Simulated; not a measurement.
# C3H10GaN: single points with varied inputs

How do the results and run time of C3H10GaN respond when the settings are drawn wide?

Computed with an electronic-structure code, Gaussian basis. Level: the settings change from run to run.

## 1. The molecule

An earlier PBE0-D4 in a triple-zeta def2 set relaxation fixed the geometry.

SMILES `CC(C)[NH][GaH2]`, 15 atoms, charge 0, spin multiplicity 1.

Atoms are counted from 1 here; the program's logs count them from 0.

Bond lengths: C1–C2 1.515 Å, C1–H6 1.092 Å, C1–H7 1.094 Å, C1–H8 1.092 Å, C2–C3 1.523 Å, C2–N4 1.450 Å, C2–H9 1.102 Å, C3–H10 1.093 Å, C3–H11 1.094 Å, C3–H12 1.093 Å, N4–Ga5 1.819 Å, N4–H13 1.010 Å, Ga5–H14 1.558 Å, Ga5–H15 1.564 Å. Angles: C2–C1–H6 111.5°, C2–C1–H7 110.8°, C2–C1–H8 110.3°, H6–C1–H7 108.0°, H6–C1–H8 108.1°, H7–C1–H8 108.0°, C1–C2–C3 110.9°, C1–C2–N4 111.3°, C1–C2–H9 107.4°, C3–C2–N4 110.8°, C3–C2–H9 107.5°, N4–C2–H9 108.8°, C2–C3–H10 111.0°, C2–C3–H11 110.2°, C2–C3–H12 111.1°, H10–C3–H11 108.0°, H10–C3–H12 107.8°, H11–C3–H12 108.6° and more.

## 2. rPW86-PBE/cc-pVDZ

Set apart from the defaults: charge -1, multiplicity 2, rVV10 dispersion.

in.yaml

```yaml
crystal:
  periodic: [false, false, false]
  atoms:
    - {symbol: C, position_ang: [-0.962389, -0.918263, 0.551884]}
    - {symbol: C, position_ang: [0.257191, -0.025651, 0.655011]}
    - {symbol: C, position_ang: [1.535990, -0.825571, 0.443376]}
    - {symbol: N, position_ang: [0.181239, 1.080772, -0.279112]}
    - {symbol: Ga, position_ang: [-1.052234, 1.573959, -1.521690]}
    - {symbol: H, position_ang: [-1.883312, -0.361667, 0.739790]}
    - {symbol: H, position_ang: [-1.034841, -1.363426, -0.445163]}
    - {symbol: H, position_ang: [-0.900993, -1.729080, 1.280414]}
    - {symbol: H, position_ang: [0.284584, 0.376655, 1.680143]}
    - {symbol: H, position_ang: [2.417401, -0.183146, 0.520693]}
    - {symbol: H, position_ang: [1.536221, -1.280821, -0.550922]}
    - {symbol: H, position_ang: [1.633045, -1.618518, 1.189915]}
    - {symbol: H, position_ang: [1.004795, 1.663422, -0.230863]}
    - {symbol: H, position_ang: [-2.366891, 0.757978, -1.707560]}
    - {symbol: H, position_ang: [-0.649786, 2.853354, -2.325906]}
basis:
  gaussian: {orbitals: cc-pVDZ}
total_charge: -1
magnetization: {spin_polarized: true, initial_magnetization: 1}
hamiltonian: {xc: {name: rPW86-PBE}, dispersion: rvv10}
```

The run is started by

```sh
$ dft run in.yaml --threads 4 --pin off --events-out ev --progress --plain --max-ram 10444MiB
```

What it wrote:

```text
Functional definition: rPW86-PBE+rVV10
  name "rPW86-PBE+rVV10"
  cite "Murray, Lee & Langreth, J. Chem. Theory Comput. 5, 2754 (2009) doi:10.1021/ct900365q"
  cite "Perdew, Burke & Ernzerhof, Phys. Rev. Lett. 77, 3865 (1996) doi:10.1103/PhysRevLett.77.3865"
  cite "Vydrov & Van Voorhis, J. Chem. Phys. 133, 244103 (2010) doi:10.1063/1.3521275"
  cite "Sabatini, Gorni & de Gironcoli, Phys. Rev. B 87, 041108(R) (2013) doi:10.1103/PhysRevB.87.041108"
  parent "pbe"
  exchange = rpw86_x
  correlation = pbe_c + rvv10(6.3, 0.0093)
1696 factors; their error is unknown
mean field evaluation 1: about -57158.1296 eV, gradient 4.1e1 eV
mean field evaluation 2: about -57134.5284 eV, gradient 7.7e1 eV
mean field evaluation 4: about -57166.3122 eV, gradient 4.3e0 eV
mean field evaluation 8: about -57166.4224 eV, gradient 1.4e-1 eV
mean field evaluation 16: about -57166.3737 eV, gradient 3.6e-4 eV
mean field -57166.37366052 eV, -2100.8254832645 hartree, gradient 2.1e-5 eV, S^2 0.751619; 1 other end points of the search recorded, 0 dependent functions left out
reference -57166.37378731 eV, -2100.8254879239 hartree; 34, 33 occupied and 99, 100 virtual orbitals, 1696 factors
Total energy: -57166.37378731 eV, -2100.8254879239 hartree
```

It took 7.5 s on 4 threads of Intel Xeon Platinum 8488C, shared host; peak memory 0.41 GiB.

⟨S²⟩ 0.752.

## 3. BHLYP/aug-cc-pVDZ

Set apart from the defaults: charge -1, multiplicity 2, atoms shaken by 0.03 Å, density fitting with def2-universal-jkfit, a grid of angular degree 11, D3(BJ) with three-body dispersion, the search for lower states set to light.

in.yaml

```yaml
crystal:
  periodic: [false, false, false]
  atoms:
    - {symbol: C, position_ang: [-0.955538, -0.939254, 0.521203]}
    - {symbol: C, position_ang: [0.235361, -0.054881, 0.697865]}
    - {symbol: C, position_ang: [1.500593, -0.836040, 0.484940]}
    - {symbol: N, position_ang: [0.129889, 1.077458, -0.278122]}
    - {symbol: Ga, position_ang: [-1.100253, 1.545752, -1.508106]}
    - {symbol: H, position_ang: [-1.926311, -0.355404, 0.724839]}
    - {symbol: H, position_ang: [-1.015915, -1.416579, -0.502607]}
    - {symbol: H, position_ang: [-0.904282, -1.710198, 1.335930]}
    - {symbol: H, position_ang: [0.383476, 0.277507, 1.703997]}
    - {symbol: H, position_ang: [2.395357, -0.178669, 0.515897]}
    - {symbol: H, position_ang: [1.566492, -1.284561, -0.541978]}
    - {symbol: H, position_ang: [1.626576, -1.578365, 1.137479]}
    - {symbol: H, position_ang: [1.015646, 1.680988, -0.226247]}
    - {symbol: H, position_ang: [-2.383374, 0.734129, -1.723807]}
    - {symbol: H, position_ang: [-0.682076, 2.812401, -2.326487]}
basis:
  gaussian: {orbitals: aug-cc-pVDZ, fitting: {mean_field: def2-universal-jkfit}, final_grid: {core_spheres: 5, valence_spheres: 4, degree: 11}}
total_charge: -1
magnetization: {spin_polarized: true, initial_magnetization: 1}
hamiltonian: {xc: {name: BHLYP}, dispersion: d3bjatm}
scf: {lower_state_search: light}
output: {forces: true}
```

The command is unchanged.

What it wrote, cut to the lines that bear on the results:

```text
Functional definition: BHLYP
  name "BHLYP"
  cite "Becke, J. Chem. Phys. 98, 1372 (1993) doi:10.1063/1.464304"
  cite "Becke, Phys. Rev. A 38, 3098 (1988) doi:10.1103/PhysRevA.38.3098"
  cite "Lee, Yang & Parr, Phys. Rev. B 37, 785 (1988) doi:10.1103/PhysRevB.37.785"
[...]
748 factors; integrals over basis functions are off by at most 3.6e-1 eV
[...]
mean field -57137.17929204 eV, -2099.7526100112 hartree, gradient 5.7e-7 eV, S^2 0.750730; 9 other end points of the search recorded, 0 dependent functions left out
[...]
reference -57137.17953782 eV, -2099.7526190434 hartree; 34, 33 occupied and 184, 185 virtual orbitals, 748 factors
Total energy: -57137.60492390 eV, -2099.7682516937 hartree
Atom 0 at    -0.955538    -0.939254     0.521203 Å, force    -2.028661    -0.450094     1.110909 eV/Å
[...]
Atom 5 at    -1.926311    -0.355404     0.724839 Å, force     1.511101    -0.853623    -0.535926 eV/Å
Atom 6 at    -1.015915    -1.416579    -0.502607 Å, force     0.208003     0.625261     1.252138 eV/Å
Atom 7 at    -0.904282    -1.710198     1.335930 Å, force    -0.232603     0.213203    -0.950765 eV/Å
Atom 8 at     0.383476     0.277507     1.703997 Å, force    -0.846051     0.763562     1.053693 eV/Å
Atom 9 at     2.395357    -0.178669     0.515897 Å, force    -0.487383    -0.196582     0.268725 eV/Å
Atom 10 at     1.566492    -1.284561    -0.541978 Å, force    -0.351894     0.361102     0.691840 eV/Å
Atom 11 at     1.626576    -1.578365     1.137479 Å, force     0.432331    -3.176377     3.097677 eV/Å
Atom 12 at     1.015646     1.680988    -0.226247 Å, force    -2.176666    -1.301954    -0.247428 eV/Å
Atom 13 at    -2.383374     0.734129    -1.723807 Å, force    -0.284824    -0.215828    -0.058505 eV/Å
Atom 14 at    -0.682076     2.812401    -2.326487 Å, force    -0.001439    -0.016497    -0.030826 eV/Å
Dipole moment:     0.794520    -1.119224     0.625326 e Å
```

Wall time 24 s (4 threads of Intel Xeon Platinum 8488C, shared host); peak memory 0.76 GiB.

Largest force 5.350 eV/Å, ⟨S²⟩ 0.751.

## 4. B2GP-PLYP/cc-pVTZ

This run has a grid of angular degree 47.

in.yaml

```yaml
crystal:
  periodic: [false, false, false]
  atoms:
    - {symbol: C, position_ang: [-0.962389, -0.918263, 0.551884]}
    - {symbol: C, position_ang: [0.257191, -0.025651, 0.655011]}
    - {symbol: C, position_ang: [1.535990, -0.825571, 0.443376]}
    - {symbol: N, position_ang: [0.181239, 1.080772, -0.279112]}
    - {symbol: Ga, position_ang: [-1.052234, 1.573959, -1.521690]}
    - {symbol: H, position_ang: [-1.883312, -0.361667, 0.739790]}
    - {symbol: H, position_ang: [-1.034841, -1.363426, -0.445163]}
    - {symbol: H, position_ang: [-0.900993, -1.729080, 1.280414]}
    - {symbol: H, position_ang: [0.284584, 0.376655, 1.680143]}
    - {symbol: H, position_ang: [2.417401, -0.183146, 0.520693]}
    - {symbol: H, position_ang: [1.536221, -1.280821, -0.550922]}
    - {symbol: H, position_ang: [1.633045, -1.618518, 1.189915]}
    - {symbol: H, position_ang: [1.004795, 1.663422, -0.230863]}
    - {symbol: H, position_ang: [-2.366891, 0.757978, -1.707560]}
    - {symbol: H, position_ang: [-0.649786, 2.853354, -2.325906]}
basis:
  gaussian: {orbitals: cc-pVTZ, final_grid: {core_spheres: 20, valence_spheres: 16, degree: 47}}
hamiltonian: {xc: {name: B2GP-PLYP}}
```

The command is unchanged.

What it wrote, cut to the lines that bear on the results:

```text
Functional definition: B2GP-PLYP
  name "B2GP-PLYP"
  cite "Karton, Tarnopolsky, Lamère, Schatz & Martin, J. Phys. Chem. A 112, 12868 (2008) doi:10.1021/jp801805p"
  cite "Becke, Phys. Rev. A 38, 3098 (1988) doi:10.1103/PhysRevA.38.3098"
  cite "Lee, Yang & Parr, Phys. Rev. B 37, 785 (1988) doi:10.1103/PhysRevB.37.785"
[...]
1732 factors; integrals over basis functions are off by at most 1.4e-3 eV
[...]
mean field -57115.11960045 eV, -2098.9419312979 hartree, gradient 3.7e-6 eV, S^2 0.000000; 0 other end points of the search recorded, 0 dependent functions left out
13 core orbitals not correlated: weight in the atoms' cores, before any rotation towards them, 1.000 or more for the frozen orbitals, at most 0.000 for the correlated occupied ones
reference -57115.11974865 eV, -2098.9419367444 hartree; 20, 20 occupied and 270, 270 virtual orbitals, 1732 factors
second order -28.91136437 eV of doubles, -0.00000000 eV of singles
Total energy: -57125.52783983 eV, -2099.3244270402 hartree
```

It took 9 s on 4 threads of Intel Xeon Platinum 8488C, shared host; peak memory 1.1 GiB.

## 5. r2SCAN0/ANO-RCC-VTZP

Options: atoms shaken by 0.03 Å, density fitting with cc-pVTZ-jkfit, relativity set to none, high accuracy.

in.yaml

```yaml
crystal:
  periodic: [false, false, false]
  atoms:
    - {symbol: C, position_ang: [-1.000678, -0.918852, 0.631168]}
    - {symbol: C, position_ang: [0.292862, 0.038828, 0.650116]}
    - {symbol: C, position_ang: [1.558231, -0.774142, 0.457980]}
    - {symbol: N, position_ang: [0.189874, 1.044898, -0.265536]}
    - {symbol: Ga, position_ang: [-1.095679, 1.614860, -1.536012]}
    - {symbol: H, position_ang: [-1.885266, -0.368975, 0.730781]}
    - {symbol: H, position_ang: [-1.051255, -1.339600, -0.455621]}
    - {symbol: H, position_ang: [-0.908535, -1.810048, 1.298454]}
    - {symbol: H, position_ang: [0.301737, 0.427981, 1.660832]}
    - {symbol: H, position_ang: [2.365939, -0.133765, 0.536968]}
    - {symbol: H, position_ang: [1.517055, -1.297360, -0.581085]}
    - {symbol: H, position_ang: [1.612590, -1.614638, 1.173895]}
    - {symbol: H, position_ang: [1.025956, 1.694685, -0.219770]}
    - {symbol: H, position_ang: [-2.392889, 0.758374, -1.692790]}
    - {symbol: H, position_ang: [-0.623341, 2.846046, -2.298392]}
basis:
  gaussian: {orbitals: ANO-RCC-VTZP, fitting: {mean_field: cc-pVTZ-jkfit}}
hamiltonian: {xc: {name: r2SCAN0}, pseudopotentials: {relativity: none}}
accuracy: high
output: {forces: true}
```

The command is unchanged.

What it wrote, cut to the lines that bear on the results:

```text
Functional definition: r2SCAN0
  name "r2SCAN0"
  cite "Bursch, Neugebauer, Ehlert & Grimme, J. Chem. Phys. 156, 134105 (2022) doi:10.1063/5.0086040"
  cite "Furness, Kaplan, Ning, Perdew & Sun, J. Phys. Chem. Lett. 11, 8208 (2020) doi:10.1021/acs.jpclett.0c02405"
  cite "Furness, Kaplan, Ning, Perdew & Sun, J. Phys. Chem. Lett. 11, 9248 (2020) doi:10.1021/acs.jpclett.0c03077"
  parent r2scan
[...]
823 factors; integrals over basis functions are off by at most 4.5e-1 eV
[...]
mean field -56840.05379473 eV, -2088.8334493840 hartree, gradient 2.1e-8 eV, S^2 0.000000; 0 other end points of the search recorded, 0 dependent functions left out
[...]
reference -56840.05379669 eV, -2088.8334494561 hartree; 33, 33 occupied and 270, 270 virtual orbitals, 823 factors
WARN: the results are in doubt because the basis set is contracted for relativity, which is off
Total energy: -56840.05379669 eV, -2088.8334494561 hartree
[...]
Atom 5 at    -1.885266    -0.368975     0.730781 Å, force    -1.233141     0.689399     0.644605 eV/Å
Atom 6 at    -1.051255    -1.339600    -0.455621 Å, force     0.097032     0.559742     1.813545 eV/Å
Atom 7 at    -0.908535    -1.810048     1.298454 Å, force    -0.144366     1.121632    -0.370851 eV/Å
Atom 8 at     0.301737     0.427981     1.660832 Å, force     0.172912     0.229483     0.531119 eV/Å
Atom 9 at     2.365939    -0.133765     0.536968 Å, force     1.886174     0.934799     0.037509 eV/Å
Atom 10 at     1.517055    -1.297360    -0.581085 Å, force     0.251910     1.192656     1.651988 eV/Å
Atom 11 at     1.612590    -1.614638     1.173895 Å, force     0.173181     0.655613    -0.122882 eV/Å
Atom 12 at     1.025956     1.694685    -0.219770 Å, force    -1.618821    -1.238564    -0.156997 eV/Å
Atom 13 at    -2.392889     0.758374    -1.692790 Å, force     0.309792     0.285878     0.034923 eV/Å
Atom 14 at    -0.623341     2.846046    -2.298392 Å, force     0.037510     0.190950    -0.087143 eV/Å
Dipole moment:     0.060939     0.065631     0.072965 e Å
In doubt: the basis set is contracted for relativity, which is off
```

It took 19 s on 4 threads of Intel Xeon Platinum 8488C, shared host; peak memory 0.95 GiB.

Largest force 5.049 eV/Å, dipole 0.55 D. The log holds a warning on this run.

## 6. r2SCAN0/6-31G*

This run has a grid of angular degree 23, D4 dispersion, high accuracy.

in.yaml

```yaml
crystal:
  periodic: [false, false, false]
  atoms:
    - {symbol: C, position_ang: [-0.962389, -0.918263, 0.551884]}
    - {symbol: C, position_ang: [0.257191, -0.025651, 0.655011]}
    - {symbol: C, position_ang: [1.535990, -0.825571, 0.443376]}
    - {symbol: N, position_ang: [0.181239, 1.080772, -0.279112]}
    - {symbol: Ga, position_ang: [-1.052234, 1.573959, -1.521690]}
    - {symbol: H, position_ang: [-1.883312, -0.361667, 0.739790]}
    - {symbol: H, position_ang: [-1.034841, -1.363426, -0.445163]}
    - {symbol: H, position_ang: [-0.900993, -1.729080, 1.280414]}
    - {symbol: H, position_ang: [0.284584, 0.376655, 1.680143]}
    - {symbol: H, position_ang: [2.417401, -0.183146, 0.520693]}
    - {symbol: H, position_ang: [1.536221, -1.280821, -0.550922]}
    - {symbol: H, position_ang: [1.633045, -1.618518, 1.189915]}
    - {symbol: H, position_ang: [1.004795, 1.663422, -0.230863]}
    - {symbol: H, position_ang: [-2.366891, 0.757978, -1.707560]}
    - {symbol: H, position_ang: [-0.649786, 2.853354, -2.325906]}
basis:
  gaussian: {orbitals: "6-31G*", final_grid: {core_spheres: 8, valence_spheres: 7, degree: 23}}
hamiltonian: {xc: {name: r2SCAN0}, dispersion: d4}
accuracy: high
output: {forces: true}
```

The command is unchanged.

What it wrote, cut to the lines that bear on the results:

```text
Functional definition: r2SCAN0
  name "r2SCAN0"
  cite "Bursch, Neugebauer, Ehlert & Grimme, J. Chem. Phys. 156, 134105 (2022) doi:10.1063/5.0086040"
  cite "Furness, Kaplan, Ning, Perdew & Sun, J. Phys. Chem. Lett. 11, 8208 (2020) doi:10.1021/acs.jpclett.0c02405"
  cite "Furness, Kaplan, Ning, Perdew & Sun, J. Phys. Chem. Lett. 11, 9248 (2020) doi:10.1021/acs.jpclett.0c03077"
  parent r2scan
[...]
2721 factors; integrals over basis functions are off by at most 1.2e-8 eV
[...]
mean field -57130.22822665 eV, -2099.4971630700 hartree, gradient 4.6e-8 eV, S^2 0.000000; 0 other end points of the search recorded, 0 dependent functions left out
[...]
reference -57130.22822790 eV, -2099.4971631157 hartree; 33, 33 occupied and 82, 82 virtual orbitals, 2721 factors
Total energy: -57130.32597952 eV, -2099.5007554217 hartree
[...]
Atom 5 at    -1.883312    -0.361667     0.739790 Å, force     0.038038    -0.003686    -0.008126 eV/Å
Atom 6 at    -1.034841    -1.363426    -0.445163 Å, force     0.014453     0.022053     0.028043 eV/Å
Atom 7 at    -0.900993    -1.729080     1.280414 Å, force    -0.001175     0.023916    -0.017623 eV/Å
Atom 8 at     0.284584     0.376655     1.680143 Å, force    -0.001090    -0.008227    -0.049173 eV/Å
Atom 9 at     2.417401    -0.183146     0.520693 Å, force    -0.019193    -0.022725    -0.000791 eV/Å
Atom 10 at     1.536221    -1.280821    -0.550922 Å, force    -0.006026     0.024594     0.035194 eV/Å
Atom 11 at     1.633045    -1.618518     1.189915 Å, force    -0.005034     0.029266    -0.024712 eV/Å
Atom 12 at     1.004795     1.663422    -0.230863 Å, force    -0.011056     0.015384    -0.009714 eV/Å
Atom 13 at    -2.366891     0.757978    -1.707560 Å, force     0.075371     0.042445     0.014328 eV/Å
Atom 14 at    -0.649786     2.853354    -2.325906 Å, force    -0.012636    -0.061186     0.044323 eV/Å
Dipole moment:     0.162426    -0.085817     0.171931 e Å
```

Wall time 3.7 s (4 threads of Intel Xeon Platinum 8488C, shared host); peak memory 0.54 GiB.

Largest force 0.129 eV/Å, dipole 1.21 D.

## 7. CCSD/def2-mTZVP

This run has atoms shaken by 0.08 Å, correlated electrons set to outside_noble_gas.

in.yaml

```yaml
crystal:
  periodic: [false, false, false]
  atoms:
    - {symbol: C, position_ang: [-0.993597, -0.914885, 0.657435]}
    - {symbol: C, position_ang: [0.277177, -0.122625, 0.568407]}
    - {symbol: C, position_ang: [1.482032, -0.854274, 0.372260]}
    - {symbol: N, position_ang: [0.150022, 0.941463, -0.359456]}
    - {symbol: Ga, position_ang: [-1.049298, 1.597971, -1.440061]}
    - {symbol: H, position_ang: [-1.935447, -0.371825, 0.711152]}
    - {symbol: H, position_ang: [-0.931415, -1.426021, -0.501332]}
    - {symbol: H, position_ang: [-0.892962, -1.613876, 1.191520]}
    - {symbol: H, position_ang: [0.304641, 0.333446, 1.793299]}
    - {symbol: H, position_ang: [2.359003, -0.255673, 0.439422]}
    - {symbol: H, position_ang: [1.686408, -1.209362, -0.471060]}
    - {symbol: H, position_ang: [1.776472, -1.682276, 1.203409]}
    - {symbol: H, position_ang: [0.991875, 1.534261, -0.182105]}
    - {symbol: H, position_ang: [-2.347802, 0.661455, -1.799226]}
    - {symbol: H, position_ang: [-0.584516, 2.901230, -2.345003]}
basis:
  gaussian: {orbitals: def2-mTZVP}
hamiltonian: {xc: {name: HF}}
correlation: {method: ccsd, electrons: outside_noble_gas}
```

The command is unchanged.

What it wrote, cut to the lines that bear on the results:

```text
Functional definition: HF
  name "HF"
  cite "Fock, Z. Phys. 61, 126 (1930) doi:10.1007/BF01340294"
  parent pbe
[...]
1375 factors; integrals over basis functions are off by at most 9.7e-4 eV
[...]
mean field -57062.95030251 eV, -2097.0247449603 hartree, gradient 1.5e-6 eV, S^2 0.000000; 0 other end points of the search recorded, 0 dependent functions left out
18 core orbitals not correlated: weight in the atoms' cores, before any rotation towards them, 0.515 or more for the frozen orbitals, at most 0.469 for the correlated occupied ones
reference -57062.95030251 eV, -2097.0247449603 hartree; 15, 15 occupied and 109, 109 virtual orbitals, 1375 factors
second order -17.83880240 eV of doubles, -0.00000000 eV of singles
cycle   1  -18.63861334 eV  change   -8.0e-1 eV  update   1.1e-1
[...]
cycle   9  -19.41938864 eV  change   -8.7e-6 eV  update   3.4e-5
Total energy: -57082.36969115 eV, -2097.7383943298 hartree
```

It took 5 s on 4 threads of Intel Xeon Platinum 8488C, shared host; peak memory 0.93 GiB.

T1 0.015.

## 8. PBE0-DH/def2-mTZVPP

This run has relativity set to scalar, the search for lower states set to light.

in.yaml

```yaml
crystal:
  periodic: [false, false, false]
  atoms:
    - {symbol: C, position_ang: [-0.962389, -0.918263, 0.551884]}
    - {symbol: C, position_ang: [0.257191, -0.025651, 0.655011]}
    - {symbol: C, position_ang: [1.535990, -0.825571, 0.443376]}
    - {symbol: N, position_ang: [0.181239, 1.080772, -0.279112]}
    - {symbol: Ga, position_ang: [-1.052234, 1.573959, -1.521690]}
    - {symbol: H, position_ang: [-1.883312, -0.361667, 0.739790]}
    - {symbol: H, position_ang: [-1.034841, -1.363426, -0.445163]}
    - {symbol: H, position_ang: [-0.900993, -1.729080, 1.280414]}
    - {symbol: H, position_ang: [0.284584, 0.376655, 1.680143]}
    - {symbol: H, position_ang: [2.417401, -0.183146, 0.520693]}
    - {symbol: H, position_ang: [1.536221, -1.280821, -0.550922]}
    - {symbol: H, position_ang: [1.633045, -1.618518, 1.189915]}
    - {symbol: H, position_ang: [1.004795, 1.663422, -0.230863]}
    - {symbol: H, position_ang: [-2.366891, 0.757978, -1.707560]}
    - {symbol: H, position_ang: [-0.649786, 2.853354, -2.325906]}
basis:
  gaussian: {orbitals: def2-mTZVPP}
hamiltonian: {xc: {name: PBE0-DH}, pseudopotentials: {relativity: scalar}}
scf: {lower_state_search: light}
output: {forces: true}
```

Same command.

What it wrote, cut to the lines that bear on the results:

```text
Functional definition: PBE0-DH
  name "PBE0-DH"
  cite "Brémond & Adamo, J. Chem. Phys. 135, 024106 (2011) doi:10.1063/1.3604569"
  cite "Perdew, Burke & Ernzerhof, Phys. Rev. Lett. 77, 3865 (1996) doi:10.1103/PhysRevLett.77.3865"
[...]
1557 factors; integrals over basis functions are off by at most 1.2e-3 eV
[...]
mean field -57536.55488378 eV, -2114.4293923014 hartree, gradient 4.2e-6 eV, S^2 0.000000; 0 other end points of the search recorded, 0 dependent functions left out
13 core orbitals not correlated: weight in the atoms' cores, before any rotation towards them, 1.000 or more for the frozen orbitals, at most 0.000 for the correlated occupied ones
reference -57536.55490705 eV, -2114.4293931563 hartree; 20, 20 occupied and 134, 134 virtual orbitals, 1557 factors
second order -28.98084158 eV of doubles, -0.00000000 eV of singles
[...]
Atom 5 at    -1.883312    -0.361667     0.739790 Å, force     0.104706    -0.048562    -0.015098 eV/Å
Atom 6 at    -1.034841    -1.363426    -0.445163 Å, force     0.019049     0.049260     0.104359 eV/Å
Atom 7 at    -0.900993    -1.729080     1.280414 Å, force    -0.000127     0.083054    -0.069502 eV/Å
Atom 8 at     0.284584     0.376655     1.680143 Å, force    -0.010313    -0.040509    -0.135018 eV/Å
Atom 9 at     2.417401    -0.183146     0.520693 Å, force    -0.101254    -0.064080    -0.007603 eV/Å
Atom 10 at     1.536221    -1.280821    -0.550922 Å, force    -0.004823     0.050983     0.105816 eV/Å
Atom 11 at     1.633045    -1.618518     1.189915 Å, force    -0.015905     0.082512    -0.072712 eV/Å
Atom 12 at     1.004795     1.663422    -0.230863 Å, force    -0.118538    -0.077324    -0.009924 eV/Å
Atom 13 at    -2.366891     0.757978    -1.707560 Å, force     0.231369     0.141763     0.033596 eV/Å
Atom 14 at    -0.649786     2.853354    -2.325906 Å, force    -0.070628    -0.220393     0.137872 eV/Å
Dipole moment:     0.125163    -0.079983     0.149545 e Å
```

It took 8.5 s on 4 threads of Intel Xeon Platinum 8488C, shared host; peak memory 0.63 GiB.

Largest force 0.273 eV/Å, dipole 1.01 D.

(Continued in part 2 of 2.)
